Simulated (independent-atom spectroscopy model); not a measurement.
# Characterising MoPRu on paper

Aim: from the formula and density of MoPRu, work out its thin-foil X-ray spectrum, its photoelectron survey, its electron mean free paths and its X-ray refractive index.

Program: independent-atom spectroscopy model, version 2. Model: independent atoms, textbook formulas over atomic cross sections; no chemical shifts or fine structure; level and line energies, yields and scattering factors come from tables. All values are calculated, but those marked as tabulated.

### Step 1. The sample

* formula: MoPRu
* density: 9.379 g/cm³ (from a deposited cell)
* molar mass: 227.99 g/mol
* atoms per volume: 74.3 per nm³

```
element  atoms (%)  mass (%)
     Mo       33.3      42.1
      P       33.3      13.6
     Ru       33.3      44.3
```

### Step 2. EDX spectrum in the electron microscope

Model: thin-foil X-ray emission: photons = atoms x relativistic binary-encounter-Bethe cross section (averaged denominator) with Coster-Kronig feeding x tabulated yield and branching; no absorption or detector response; main K, L (from Ca) and M (from Gd) lines over 0.5 percent, close pairs merged.

Given to the script:

```json
{
  "elements": ["Mo", "P", "Ru"],
  "counts": [1, 1, 1],
  "density": 9.379,
  "beam_energy": 200.0,
  "range_end": 10
}
```

Units: density in g/cm³, beam_energy in keV, range_end in keV.

### Step 3. Core-level photoelectron peaks

Model: photoelectron survey: area = atoms x Dirac-Hartree-Slater cross section x dipole angular factor (unpolarised) x TPP-2M path with the stated gap; tabulated elemental binding energies, no chemical shifts, flat transmission; full shells over 14 eV, above 150 eV kinetic energy and 1 percent.

Given to the script:

```json
{
  "elements": ["Mo", "P", "Ru"],
  "counts": [1, 1, 1],
  "density": 9.379,
  "photon_energy": 2984.3,
  "source_analyser_angle": 60,
  "valence_electrons": 19,
  "tpp_gap_parameter": 0.0
}
```

Units: density in g/cm³, photon_energy in eV, source_analyser_angle in degrees, tpp_gap_parameter in eV.

### Step 4. Inelastic and elastic paths

Model: electron mean free paths: inelastic by TPP-2M with the stated gap parameter, elastic and transport from Dirac partial-wave cross sections of free atoms, attenuation length as the inelastic path times 1 - 0.738 albedo.

Given to the script:

```json
{
  "elements": ["Mo", "P", "Ru"],
  "counts": [1, 1, 1],
  "density": 9.379,
  "electron_energy": [100.0, 201.0, 779.0, 1400.0, 2000.0, 3000.0, 5000.0, 8000.0],
  "valence_electrons": 19,
  "tpp_gap_parameter": 0.0
}
```

Units: density in g/cm³, electron_energy in eV, tpp_gap_parameter in eV.

### Step 5. δ and β against photon energy

Model: refractive index n = 1 - delta + i beta from Henke atomic scattering factors, independent atoms (rough under about 100 eV); 1/e length of the intensity, critical angle sqrt(2 delta) where beta is under 0.3 delta.

Given to the script:

```json
{
  "elements": ["Mo", "P", "Ru"],
  "counts": [1, 1, 1],
  "density": 9.379,
  "photon_energy": [84.3, 91.84, 1253.6, 1740.0, 3030.0, 4510.8, 6403.8, 8047.8, 8720.0, 12398.4]
}
```

Units: density in g/cm³, photon_energy in eV.

What does the calculation give? Wanted: strongest thin-foil line; strongest photoelectron peak; free-electron plasmon energy.

The runs gave:

| quantity | value |
| --- | --- |
| strongest thin-foil line | Mo Lα1+2, 2.293 keV |
| strongest photoelectron peak | Mo 2p3/2, 2520 eV |
| inelastic path at 779.0 eV | 1.35 nm |
| attenuation length there | 1.02 nm |
| free-electron plasmon energy | 25.5 eV |
| δ, β at 12398 eV | 1.11e-05, 3.34e-07 |
| 1/e length at 12398 eV | 23.8 μm |
| critical angle there | 0.270° |

What this shows: The strongest feature of the thin-foil spectrum is Mo Lα1+2 at 2.293 keV. With 33 % of the atoms, Ru carries 39 % of the listed signal. Ru Lα1+2 follows closely at 99 %. Mo Lβ3+4 and Ru Lα1+2 lie only 91 eV apart and may overlap, as may others. In the survey the strongest is Mo 2p3/2 at 2520 eV; Mo gives 54 % of the summed signal with 33 % of the atoms. The table's P 2p level lies about 5 eV above that of elemental phosphorus. Three attenuation lengths at 779.0 eV make 3.0 nm, the depth that gives 95 % of the signal at normal exit. Above that the inelastic path grows about as energy to the power 0.79. With the gap parameter at zero the paths are too short if the compound is an insulator. From 84.30 to 12398 eV the 1/e length grows by a factor of 350. These are estimates from free-atom data; close to edges a real sample differs.
